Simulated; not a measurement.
# CH4F3HfN: one molecule under many settings

Aim: run CH4F3HfN under a spread of inputs, and see what each costs and gives.

The runs use an electronic-structure code, Gaussian basis; the settings change from run to run.

## (1) The geometry

The geometry comes from an earlier relaxation with PBE0-D4 in a triple-zeta def2 set; it is a stationary point, not always the lowest conformer. Hf takes a core potential in def2 sets; no spin-orbit term is included.

SMILES `C[NH][Hf]([F])([F])[F]`, 10 atoms, charge 0, spin multiplicity 1.

Atoms are counted from 1 here; the program's logs count them from 0.

Bond lengths: C1–N2 1.452 Å, C1–H7 1.095 Å, C1–H8 1.095 Å, C1–H9 1.095 Å, N2–Hf3 2.010 Å, N2–H10 1.012 Å, Hf3–F4 1.913 Å, Hf3–F5 1.908 Å, Hf3–F6 1.913 Å. Angles: N2–C1–H7 112.1°, N2–C1–H8 112.1°, N2–C1–H9 110.3°, H7–C1–H8 108.4°, H7–C1–H9 106.9°, H8–C1–H9 106.8°, C1–N2–Hf3 126.1°, C1–N2–H10 111.7°, Hf3–N2–H10 122.1°, N2–Hf3–F4 108.3°, N2–Hf3–F5 107.4°, N2–Hf3–F6 108.3°, F4–Hf3–F5 112.8°, F4–Hf3–F6 107.1°, F5–Hf3–F6 112.8°.

## (2) MP2/def2-mTZVPP

in.yaml reads:

```yaml
crystal:
  periodic: [false, false, false]
  atoms:
    - {symbol: C, position_ang: [0.368897, -1.190695, 0.890616]}
    - {symbol: N, position_ang: [0.631771, -0.269699, -0.200695]}
    - {symbol: Hf, position_ang: [-0.560759, 1.236060, -0.794322]}
    - {symbol: F, position_ang: [-2.266710, 0.504281, -1.256607]}
    - {symbol: F, position_ang: [0.298566, 2.097348, -2.263866]}
    - {symbol: F, position_ang: [-0.835904, 2.405381, 0.694472]}
    - {symbol: H, position_ang: [1.133114, -1.131164, 1.672921]}
    - {symbol: H, position_ang: [0.305837, -2.228842, 0.547323]}
    - {symbol: H, position_ang: [-0.589117, -0.954454, 1.364315]}
    - {symbol: H, position_ang: [1.514316, -0.468226, -0.654156]}
basis:
  gaussian: {orbitals: def2-mTZVPP}
hamiltonian: {xc: {name: HF}}
correlation: {method: mp2}
```

Command:

```console
$ dft run in.yaml --threads 4 --pin off --events-out ev --progress --plain --max-ram 11315MiB
```

The log of the run:

```text
Functional definition: HF
  name "HF"
  cite "Fock, Z. Phys. 61, 126 (1930) doi:10.1007/BF01340294"
  parent pbe
  exchange = exact_x
  correlation = 0
1615 factors; integrals over basis functions are off by at most 9.9e-4 eV
mean field evaluation 1: about -11990.2014 eV, gradient 6.3e1 eV
mean field evaluation 2: about -11990.2556 eV, gradient 6.3e1 eV
mean field evaluation 4: about -11996.9482 eV, gradient 2.7e0 eV
mean field evaluation 8: about -11996.9868 eV, gradient 3.3e-1 eV
mean field -11996.98711483 eV, -440.8811446202 hartree, gradient 1.6e-6 eV, S^2 0.000000; 0 other end points of the search recorded, 0 dependent functions left out
5 core orbitals not correlated: weight in the atoms' cores, before any rotation towards them, 1.000 or more for the frozen orbitals, at most 0.000 for the correlated occupied ones
reference -11996.98711483 eV, -440.8811446202 hartree; 23, 23 occupied and 143, 143 virtual orbitals, 1615 factors
second order -33.98830962 eV of doubles, -0.00000000 eV of singles
Total energy: -12030.97542446 eV, -442.1301919608 hartree
```

Run time: 1.9 s. Hardware: 4 threads of Arm Neoverse V2, shared host.

## (3) B2PLYP/def2-mTZVP

Set apart from the defaults: unrestricted orbitals, coordinates scaled by 0.92, the search for lower states set to light.

in.yaml reads:

```yaml
crystal:
  periodic: [false, false, false]
  atoms:
    - {symbol: C, position_ang: [0.339385, -1.095439, 0.819366]}
    - {symbol: N, position_ang: [0.581229, -0.248123, -0.184639]}
    - {symbol: Hf, position_ang: [-0.515898, 1.137175, -0.730777]}
    - {symbol: F, position_ang: [-2.085373, 0.463938, -1.156079]}
    - {symbol: F, position_ang: [0.274681, 1.929560, -2.082757]}
    - {symbol: F, position_ang: [-0.769032, 2.212951, 0.638915]}
    - {symbol: H, position_ang: [1.042465, -1.040671, 1.539088]}
    - {symbol: H, position_ang: [0.281370, -2.050535, 0.503538]}
    - {symbol: H, position_ang: [-0.541988, -0.878098, 1.255170]}
    - {symbol: H, position_ang: [1.393170, -0.430768, -0.601824]}
basis:
  gaussian: {orbitals: def2-mTZVP}
magnetization: {spin_polarized: true, initial_magnetization: 0}
hamiltonian: {xc: {name: B2PLYP}}
scf: {lower_state_search: light}
```

Launched as before.

The log of the run, shortened:

```text
Functional definition: B2PLYP
  name "B2PLYP"
  cite "Grimme, J. Chem. Phys. 124, 034108 (2006) doi:10.1063/1.2148954"
  cite "Becke, Phys. Rev. A 38, 3098 (1988) doi:10.1103/PhysRevA.38.3098"
  cite "Lee, Yang & Parr, Phys. Rev. B 37, 785 (1988) doi:10.1103/PhysRevB.37.785"
[...]
1317 factors; integrals over basis functions are off by at most 9.9e-4 eV
[...]
mean field -12036.29653541 eV, -442.3257391817 hartree, gradient 7.2e-6 eV, S^2 0.000000; 0 other end points of the search recorded, 0 dependent functions left out
5 core orbitals not correlated: weight in the atoms' cores, before any rotation towards them, 1.000 or more for the frozen orbitals, at most 0.000 for the correlated occupied ones
reference -12036.29671129 eV, -442.3257456449 hartree; 23, 23 occupied and 115, 115 virtual orbitals, 1317 factors
second order -37.84241231 eV of doubles, -0.00000000 eV of singles
Total energy: -12046.51416261 eV, -442.7012300554 hartree
```

Wall time 4.3 s (4 threads of Arm Neoverse V2, shared host).

⟨S²⟩ 0.000.

## (4) wB97M-V/def2-TZVP

This run has a grid of angular degree 47.

in.yaml reads:

```yaml
crystal:
  periodic: [false, false, false]
  atoms:
    - {symbol: C, position_ang: [0.368897, -1.190695, 0.890616]}
    - {symbol: N, position_ang: [0.631771, -0.269699, -0.200695]}
    - {symbol: Hf, position_ang: [-0.560759, 1.236060, -0.794322]}
    - {symbol: F, position_ang: [-2.266710, 0.504281, -1.256607]}
    - {symbol: F, position_ang: [0.298566, 2.097348, -2.263866]}
    - {symbol: F, position_ang: [-0.835904, 2.405381, 0.694472]}
    - {symbol: H, position_ang: [1.133114, -1.131164, 1.672921]}
    - {symbol: H, position_ang: [0.305837, -2.228842, 0.547323]}
    - {symbol: H, position_ang: [-0.589117, -0.954454, 1.364315]}
    - {symbol: H, position_ang: [1.514316, -0.468226, -0.654156]}
basis:
  gaussian: {orbitals: def2-TZVP, final_grid: {core_spheres: 20, valence_spheres: 16, degree: 47}}
hamiltonian: {xc: {name: wB97M-V}}
output: {forces: true}
```

The command is unchanged.

The log of the run, shortened:

```text
Functional definition: wB97M-V
  name "wB97M-V"
  cite "Mardirossian & Head-Gordon, J. Chem. Phys. 144, 214110 (2016) doi:10.1063/1.4952647"
  cite "Becke, J. Chem. Phys. 107, 8554 (1997) doi:10.1063/1.475007"
  cite "Vydrov & Van Voorhis, J. Chem. Phys. 133, 244103 (2010) doi:10.1063/1.3521275"
  # Of w^i u^j: cxij and so on, Table III.
[...]
  gx(w, u) = 1 - cx + cx01*u + cx10*w
  gss(w, u) = css00 + css04*u^4 + css10*w + css20*w^2 + css43*w^4*u^3
  gos(w, u) = cos00 + cos10*w + (cos20 + cos21*u)*w^2 + (cos60 + cos61*u)*w^6
[...]
      + integral(e_c_pw_mod_opposite_spin*gos(b97_w_opposite, b97_u_opposite)) + vv10(b, c)
1337 factors; their error is unknown
314 factors; integrals over basis functions are off by at most 9.0e-6 eV
[...]
Atom 0 at     0.368897    -1.190695     0.890616 Å, force    -0.029402    -0.230382     0.245749 eV/Å
Atom 1 at     0.631771    -0.269699    -0.200695 Å, force     0.144117     0.078337    -0.182036 eV/Å
Atom 2 at    -0.560759     1.236060    -0.794322 Å, force     0.001586    -0.027404     0.027568 eV/Å
Atom 3 at    -2.266710     0.504281    -1.256607 Å, force    -0.152749    -0.052284    -0.044500 eV/Å
Atom 4 at     0.298566     2.097348    -2.263866 Å, force     0.076103     0.079659    -0.133440 eV/Å
Atom 5 at    -0.835904     2.405381     0.694472 Å, force    -0.030763     0.110216     0.121378 eV/Å
Atom 6 at     1.133114    -1.131164     1.672921 Å, force    -0.055937    -0.005405    -0.052166 eV/Å
Atom 7 at     0.305837    -2.228842     0.547323 Å, force     0.002589     0.071517     0.026935 eV/Å
Atom 8 at    -0.589117    -0.954454     1.364315 Å, force     0.041537    -0.006715    -0.023773 eV/Å
Atom 9 at     1.514316    -0.468226    -0.654156 Å, force     0.002919    -0.017539     0.014285 eV/Å
Dipole moment:     0.355899    -0.382410     0.111785 e Å
```

Run time: 9.5 s. Hardware: 4 threads of Arm Neoverse V2, shared host; peak memory 0.73 GiB.

Largest force 0.338 eV/Å, dipole 2.57 D.

## (5) B2GP-PLYP/def2-TZVPD

Options: atoms shaken by 0.03 Å.

in.yaml reads:

```yaml
crystal:
  periodic: [false, false, false]
  atoms:
    - {symbol: C, position_ang: [0.405604, -1.255969, 0.838822]}
    - {symbol: N, position_ang: [0.641344, -0.239879, -0.234053]}
    - {symbol: Hf, position_ang: [-0.623807, 1.225687, -0.788836]}
    - {symbol: F, position_ang: [-2.290580, 0.515314, -1.234750]}
    - {symbol: F, position_ang: [0.378386, 2.130446, -2.255283]}
    - {symbol: F, position_ang: [-0.819773, 2.393156, 0.720982]}
    - {symbol: H, position_ang: [1.131033, -1.106132, 1.625676]}
    - {symbol: H, position_ang: [0.279173, -2.204526, 0.540008]}
    - {symbol: H, position_ang: [-0.647820, -0.955416, 1.401817]}
    - {symbol: H, position_ang: [1.521845, -0.474578, -0.656627]}
basis:
  gaussian: {orbitals: def2-TZVPD}
hamiltonian: {xc: {name: B2GP-PLYP}}
```

The command is unchanged.

The log of the run, shortened:

```text
Functional definition: B2GP-PLYP
  name "B2GP-PLYP"
  cite "Karton, Tarnopolsky, Lamère, Schatz & Martin, J. Phys. Chem. A 112, 12868 (2008) doi:10.1021/jp801805p"
  cite "Becke, Phys. Rev. A 38, 3098 (1988) doi:10.1103/PhysRevA.38.3098"
  cite "Lee, Yang & Parr, Phys. Rev. B 37, 785 (1988) doi:10.1103/PhysRevB.37.785"
[...]
1931 factors; integrals over basis functions are off by at most 1.1e-3 eV
[...]
mean field -12034.00893473 eV, -442.2416714070 hartree, gradient 9.2e-6 eV, S^2 0.000000; 0 other end points of the search recorded, 0 dependent functions left out
5 core orbitals not correlated: weight in the atoms' cores, before any rotation towards them, 1.000 or more for the frozen orbitals, at most 0.000 for the correlated occupied ones
reference -12034.00909452 eV, -442.2416772793 hartree; 23, 23 occupied and 245, 245 virtual orbitals, 1931 factors
second order -44.71382242 eV of doubles, -0.00000000 eV of singles
Total energy: -12050.10607059 eV, -442.8332302390 hartree
```

Wall time 9 s (4 threads of Arm Neoverse V2, shared host); peak memory 0.94 GiB.

## (6) LC-wPBE/ANO-RCC-VTZP

Options: multiplicity 3.

in.yaml reads:

```yaml
crystal:
  periodic: [false, false, false]
  atoms:
    - {symbol: C, position_ang: [0.368897, -1.190695, 0.890616]}
    - {symbol: N, position_ang: [0.631771, -0.269699, -0.200695]}
    - {symbol: Hf, position_ang: [-0.560759, 1.236060, -0.794322]}
    - {symbol: F, position_ang: [-2.266710, 0.504281, -1.256607]}
    - {symbol: F, position_ang: [0.298566, 2.097348, -2.263866]}
    - {symbol: F, position_ang: [-0.835904, 2.405381, 0.694472]}
    - {symbol: H, position_ang: [1.133114, -1.131164, 1.672921]}
    - {symbol: H, position_ang: [0.305837, -2.228842, 0.547323]}
    - {symbol: H, position_ang: [-0.589117, -0.954454, 1.364315]}
    - {symbol: H, position_ang: [1.514316, -0.468226, -0.654156]}
basis:
  gaussian: {orbitals: ANO-RCC-VTZP}
magnetization: {spin_polarized: true, initial_magnetization: 2}
hamiltonian: {xc: {name: LC-wPBE}}
```

Same command.

The log of the run, shortened:

```text
Functional definition: LC-wPBE
  name "LC-wPBE"
  cite "Vydrov & Scuseria, J. Chem. Phys. 125, 234109 (2006) doi:10.1063/1.2409292"
  cite "Heyd & Scuseria, J. Chem. Phys. 120, 7274 (2004) doi:10.1063/1.1668634"
  cite "Ernzerhof & Perdew, J. Chem. Phys. 109, 3313 (1998) doi:10.1063/1.476928"
  cite "Perdew, Burke & Ernzerhof, Phys. Rev. Lett. 77, 3865 (1996) doi:10.1103/PhysRevLett.77.3865"
  parent pbe
[...]
2278 factors; their error is unknown
590 factors; integrals over basis functions are off by at most 3.0e-5 eV
[...]
mean field -421100.51502057 eV, -15475.1584948253 hartree, gradient 1.7e-5 eV, S^2 2.005217; 6 other end points of the search recorded, 0 dependent functions left out
reference -421100.51502059 eV, -15475.1584948260 hartree; 59, 57 occupied and 251, 253 virtual orbitals, 2278 factors
Total energy: -421100.51502059 eV, -15475.1584948260 hartree
Relativity: scalar
```

It took 76 s on 4 threads of Arm Neoverse V2, shared host; peak memory 3 GiB.

⟨S²⟩ 2.005.

(Continued in part 2 of 2.)
